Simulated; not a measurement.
**Ni: a frozen normal mode**

Aim: for Ni, freeze in mode 6 at growing amplitude.

Computed with an electronic-structure code (DFT PBEsol, scalar-relativistic, plane waves, PAW, unless a step's input says otherwise).

4 further runs of the same task are left out: 4 set aside as unsound or not needed. Runs told in other sessions of the task aren't counted.

### 1 The system as given

Symmetry: Fm-3m, No. 225, cubic system. Conventional cell: a = 3.463 Å, b = 3.463 Å, c = 3.463 Å, α = 90.00°, β = 90.00°, γ = 90.00°. Around Ni (site symmetry m-3m) lie 12 Ni at 2.45 Å.

Coordinates:

```
Ni
1.0
     0.00000   -1.73158   -1.73158
     0.00000    1.73158   -1.73158
     3.46315    0.00000    0.00000
Ni
2
Direct
  0.50000 0.50000 0.50000
  0.00000 0.00000 0.00000
```

It is built from the cell relaxed beforehand with the same method (10.38 Å³/atom).

### 2 The reference cell

The cell is repeated 2 times, 2 atoms in all. Reference values: F = -11609.9654 eV; pressure 0.06 GPa; largest force 0.000 eV/Å; gap on the mesh none (metal). It was computed beforehand with the settings of the runs below.

### 3 Setting up a frozen normal mode

Mode 6 of the phonon run on this cell, counted from the lowest, is frozen in: each atom moves by x times its row below, so x is the largest displacement.

```
atom      ux     uy     uz
 Ni1   1.000  0.000  0.000
 Ni2  -1.000  0.000  0.000
```

### 4 x = -0.300 Å

Contents of input.yaml:

```yaml
crystal:
  lattice:
    - [0.0, -1.7315750128, -1.7315750128]
    - [0.0, 1.7315750128, -1.7315750128]
    - [3.4631500256, 0.0, 0.0]
  atoms:
    - { symbol: Ni, position: [0.5, 0.5, 0.4133736633], spin: 0.73 }
    - { symbol: Ni, position: [0.0, 0.0, 0.0866263367], spin: 0.73 }
basis:
  ecutwfc: 420
kpoints:
  mp_grid: { grid: [24, 24, 18] }
hamiltonian:
  xc: pbesol
scf:
  occupations: { method: gaussian, width: 0.15 }
output:
  forces: true
  stress: true
  eigenvalues: true
  populations: true
magnetization:
  spin_polarized: true
```

Command:

```console
$ dft run input.yaml --threads 2 --pin off --max-ram 5120MiB --backend cpu --events-out ev --progress --plain --runs-dir out
```

Log, shortened:

```text
Warning: RAYON_NUM_THREADS=2 ignored (pool sized by the plan → 2); use --threads N
[...]
Pseudopotentials: kind: paw
Pseudopotential: Ni, paw, valence charge 18, recommended cutoff 420 eV (normal), Ni.paw
Functional definition: PBEsol
[...]
Crystal: 2 atoms, lattice volume = 20.767 Å³
Basis set: ecut = 420 eV, 387 PW (Γ), exchange–correlation on 36×36×48 points (8 copies of the dense FFT grid, shifted against one another)
Bands: 23, of which v1, the nominal top of the filled ones, is band 18 counted from 1 (17 counted from 0)
Symmetry: 16 space group operations
Space group: P4/nmm (ITA 129), of the structure as read, at distance tolerance 2.7e-5 Å
Magnetic group: BNS 129.411 (UNI 1071), of the structure as read, at distance tolerance 2.7e-5 Å
k-points: 910 of 10368
[...]
Starting moments: Σ|m| = 1.46 μB on 2 of 2 sites
[...]
SCF iter   1: F=—  HF=-11605.151869 eV  |F-HF|=—  |Δ(HF+E_count)|=         —  Δρ=1.08e-1 (↑2.79e-2 ↓1.08e-1)  dr2=2.17e0  dr2_m=4.29e-1  M=1.774 μB ∫|m|=1.840 μB  β_m=0.30  ethr=3.10e-3  ⟨swp⟩=5.0  Hψ=154461  notcnv=0
[...]
SCF iter  11: F=-11607.973508 eV  HF=-11607.973508 eV  |F-HF|=3.69e-10  |Δ(HF+E_count)|=   1.03e-8  Δρ=1.26e-6 (↑6.89e-7 ↓1.26e-6)  dr2=4.86e-10  dr2_m=2.25e-11  M=1.252 μB ∫|m|=1.379 μB  ethr=4.49e-11  ⟨swp⟩=4.1  Hψ=148903  notcnv=0
[...]
SCF converged after 11 iterations
Magnetization: 1.2520 μB (18.6260 up, 17.3740 down)
Absolute magnetization: 1.3798 μB (∫|ρ↑−ρ↓|, with the PAW one-centre terms)
Spin contamination: 0.0102 ħ² per cell (⟨S²⟩ above its minimum at these occupations)
Per-site moments (μB) at R_I (Å): [(0.6487098505723085, 0.8532683929704732), (0.6487098505723087, 0.8532683929704732)]
Free energy (F): -11607.973508 eV
[...]
E sigma→0 (E₀):  -11607.958961 eV
Entropy (-TS):   -0.029094 eV (-14.547 meV/atom)
Fermi energy:    19.307122 eV
[...]
--- Forces (eV/Å), atoms counted from 1 ---
  atom   1  Ni     7.15229345     0.00000000     0.00000000
  atom   2  Ni    -7.15229345    -0.00000000     0.00000000
[...]
--- Stress (GPa, compression-positive) ---
       36.323109      -0.000000       0.000000
       -0.000000      63.298575       0.000000
        0.000000       0.000000      63.298575
  P = ⅓ Tr σ = 54.3068 GPa (543.068 kbar)
--- Band table (eV; the first three rows and the last of 1820) ---
  k-point 0 ↑: bands = ["-84.5681", "-84.3578", "-45.2320", "-45.2320", "-45.0323", "-44.8180", "-44.8180", "-44.6815", "9.6243", "13.3788", "13.7589", "16.2667", "16.2667", "16.3663", "17.0617", "17.1641", "18.4092", "18.4092", "18.7454", "24.0507", "26.8156", "34.3850", "34.3850"]
[...]
--- Löwdin populations: 2 sites ---
  site symbol       q [e]    m [muB]
     0     Ni     17.7898     0.6487
     1     Ni     17.7898     0.6487
  spilling = 0.011678 (of n_electrons = 36.000000)
```

Run time: 15 s. Hardware: 2 threads of AMD EPYC 9R45 (Zen 5), shared host; peak memory 0.95 GiB.

Per atom:

| atom | moment in the atom's sphere (μB) | Löwdin electrons |
| --- | --- | --- |
| Ni1 | 0.65 | 17.79 |
| Ni2 | 0.65 | 17.79 |

The Löwdin counts miss 0.42 of the 36 electrons, which the atomic orbitals do not span, so they are no charges.

### 5 x = 0.225 Å

Changes to input.yaml since step 4:

```diff
@@ -6,4 +6,4 @@
   atoms:
-    - { symbol: Ni, position: [0.5, 0.5, 0.4133736633], spin: 0.73 }
-    - { symbol: Ni, position: [0.0, 0.0, 0.0866263367], spin: 0.73 }
+    - { symbol: Ni, position: [0.5, 0.5, 0.5649697525], spin: 0.73 }
+    - { symbol: Ni, position: [0.0, 0.0, -0.0649697525], spin: 0.73 }
 basis:
```

Command:

```console
$ dft run input.yaml --threads 2 --pin off --max-ram 5120MiB --backend cpu --events-out ev --progress --plain --runs-dir out
```

Log, shortened:

```text
Warning: RAYON_NUM_THREADS=2 ignored (pool sized by the plan → 2); use --threads N
[...]
[... 3 set-up lines as earlier in the session ...]
[...]
Crystal: 2 atoms, lattice volume = 20.767 Å³
Basis set: ecut = 420 eV, 387 PW (Γ), exchange–correlation on 36×36×48 points (8 copies of the dense FFT grid, shifted against one another)
Bands: 23, of which v1, the nominal top of the filled ones, is band 18 counted from 1 (17 counted from 0)
[... 2 set-up lines as earlier in the session ...]
Magnetic group: BNS 129.411 (UNI 1071), of the structure as read, at distance tolerance 2.7e-5 Å
k-points: 910 of 10368
[...]
Starting moments: Σ|m| = 1.46 μB on 2 of 2 sites
[...]
Absolute magnetization: 1.4018 μB (∫|ρ↑−ρ↓|, with the PAW one-centre terms)
Spin contamination: 0.0105 ħ² per cell (⟨S²⟩ above its minimum at these occupations)
Per-site moments (μB) at R_I (Å): [(0.6601657182057854, 0.8886275003583013), (0.6601657182057857, 0.8886275003583013)]
Free energy (F): -11608.882265 eV
[...]
E sigma→0 (E₀):  -11608.860060 eV
Entropy (-TS):   -0.044410 eV (-22.205 meV/atom)
Fermi energy:    19.238564 eV
[...]
--- Forces (eV/Å), atoms counted from 1 ---
  atom   1  Ni    -5.05503237    -0.00000000     0.00000000
  atom   2  Ni     5.05503237     0.00000000     0.00000000
[...]
--- Stress (GPa, compression-positive) ---
       23.375949      -0.000000       0.000000
       -0.000000      34.339870      -0.000000
        0.000000      -0.000000      34.339870
  P = ⅓ Tr σ = 30.6852 GPa (306.852 kbar)
--- Band table (eV; the first three rows and the last of 1820) ---
[... band rows left out ...]
[...]
--- Löwdin populations: 2 sites ---
  site symbol       q [e]    m [muB]
     0     Ni     17.7831     0.6551
     1     Ni     17.7831     0.6551
  spilling = 0.012049 (of n_electrons = 36.000000)
```

Run time: 15 s. Hardware: 2 threads of AMD EPYC 9R45 (Zen 5), shared host; peak memory 0.95 GiB.

### 6 Point x = -0.150 Å

Changes to input.yaml since step 5:

```diff
@@ -6,4 +6,4 @@
   atoms:
-    - { symbol: Ni, position: [0.5, 0.5, 0.5649697525], spin: 0.73 }
-    - { symbol: Ni, position: [0.0, 0.0, -0.0649697525], spin: 0.73 }
+    - { symbol: Ni, position: [0.5, 0.5, 0.4566868317], spin: 0.73 }
+    - { symbol: Ni, position: [0.0, 0.0, 0.0433131683], spin: 0.73 }
 basis:
```

Command:

```console
$ dft run input.yaml --threads 2 --pin off --max-ram 5120MiB --backend cpu --events-out ev --progress --plain --runs-dir out
```

Log, shortened:

```text
Warning: RAYON_NUM_THREADS=2 ignored (pool sized by the plan → 2); use --threads N
[...]
[... 3 set-up lines as earlier in the session ...]
[...]
Crystal: 2 atoms, lattice volume = 20.767 Å³
Basis set: ecut = 420 eV, 387 PW (Γ), exchange–correlation on 36×36×48 points (8 copies of the dense FFT grid, shifted against one another)
Bands: 23, of which v1, the nominal top of the filled ones, is band 18 counted from 1 (17 counted from 0)
[... 2 set-up lines as earlier in the session ...]
Magnetic group: BNS 129.411 (UNI 1071), of the structure as read, at distance tolerance 2.7e-5 Å
k-points: 910 of 10368
[...]
Starting moments: Σ|m| = 1.46 μB on 2 of 2 sites
[...]
Absolute magnetization: 1.4004 μB (∫|ρ↑−ρ↓|, with the PAW one-centre terms)
Spin contamination: 0.0105 ħ² per cell (⟨S²⟩ above its minimum at these occupations)
Per-site moments (μB) at R_I (Å): [(0.659239239066961, 0.926772760507952), (0.659239239066961, 0.926772760507952)]
Free energy (F): -11609.500528 eV
[...]
E sigma→0 (E₀):  -11609.479102 eV
Entropy (-TS):   -0.042853 eV (-21.426 meV/atom)
Fermi energy:    19.156000 eV
[...]
--- Forces (eV/Å), atoms counted from 1 ---
  atom   1  Ni     3.20443799     0.00000000     0.00000000
  atom   2  Ni    -3.20443799    -0.00000000     0.00000000
[...]
--- Stress (GPa, compression-positive) ---
       11.691793      -0.000000       0.000000
       -0.000000      14.516089       0.000000
        0.000000       0.000000      14.516089
  P = ⅓ Tr σ = 13.5747 GPa (135.747 kbar)
--- Band table (eV; the first three rows and the last of 1820) ---
[... band rows left out ...]
[...]
--- Löwdin populations: 2 sites ---
  site symbol       q [e]    m [muB]
     0     Ni     17.7790     0.6504
     1     Ni     17.7790     0.6504
  spilling = 0.012280 (of n_electrons = 36.000000)
```

Run time: 15 s. Hardware: 2 threads of AMD EPYC 9R45 (Zen 5), shared host; peak memory 0.94 GiB.

### 7 At x = 0.075 Å

Changes to input.yaml since step 6:

```diff
@@ -6,4 +6,4 @@
   atoms:
-    - { symbol: Ni, position: [0.5, 0.5, 0.4566868317], spin: 0.73 }
-    - { symbol: Ni, position: [0.0, 0.0, 0.0433131683], spin: 0.73 }
+    - { symbol: Ni, position: [0.5, 0.5, 0.5216565842], spin: 0.73 }
+    - { symbol: Ni, position: [0.0, 0.0, -0.0216565842], spin: 0.73 }
 basis:
```

Command:

```console
$ dft run input.yaml --threads 2 --pin off --max-ram 5120MiB --backend cpu --events-out ev --progress --plain --runs-dir out
```

Log, shortened:

```text
Warning: RAYON_NUM_THREADS=2 ignored (pool sized by the plan → 2); use --threads N
[...]
[... 3 set-up lines as earlier in the session ...]
[...]
Crystal: 2 atoms, lattice volume = 20.767 Å³
Basis set: ecut = 420 eV, 387 PW (Γ), exchange–correlation on 36×36×48 points (8 copies of the dense FFT grid, shifted against one another)
Bands: 23, of which v1, the nominal top of the filled ones, is band 18 counted from 1 (17 counted from 0)
[... 2 set-up lines as earlier in the session ...]
Magnetic group: BNS 129.411 (UNI 1071), of the structure as read, at distance tolerance 2.7e-5 Å
k-points: 910 of 10368
[...]
Starting moments: Σ|m| = 1.46 μB on 2 of 2 sites
[...]
Absolute magnetization: 1.4026 μB (∫|ρ↑−ρ↓|, with the PAW one-centre terms)
Spin contamination: 0.0109 ħ² per cell (⟨S²⟩ above its minimum at these occupations)
Per-site moments (μB) at R_I (Å): [(0.6591024579610201, 0.9673746408445283), (0.6591024579610208, 0.9673746408445283)]
Free energy (F): -11609.852406 eV
[...]
E sigma→0 (E₀):  -11609.832840 eV
Entropy (-TS):   -0.039132 eV (-19.566 meV/atom)
Fermi energy:    19.104162 eV
[...]
--- Forces (eV/Å), atoms counted from 1 ---
  atom   1  Ni    -1.52172201    -0.00000000    -0.00000000
  atom   2  Ni     1.52172201     0.00000000    -0.00000000
[...]
--- Stress (GPa, compression-positive) ---
        3.145989      -0.000000       0.000000
       -0.000000       3.553466      -0.000000
        0.000000       0.000000       3.553466
  P = ⅓ Tr σ = 3.4176 GPa (34.176 kbar)
--- Band table (eV; the first three rows and the last of 1820) ---
[... band rows left out ...]
[...]
--- Löwdin populations: 2 sites ---
  site symbol       q [e]    m [muB]
     0     Ni     17.7765     0.6497
     1     Ni     17.7765     0.6497
  spilling = 0.012414 (of n_electrons = 36.000000)
```

Run time: 14 s. Hardware: 2 threads of AMD EPYC 9R45 (Zen 5), shared host; peak memory 0.95 GiB.

(Continued in part 2 of 2.)
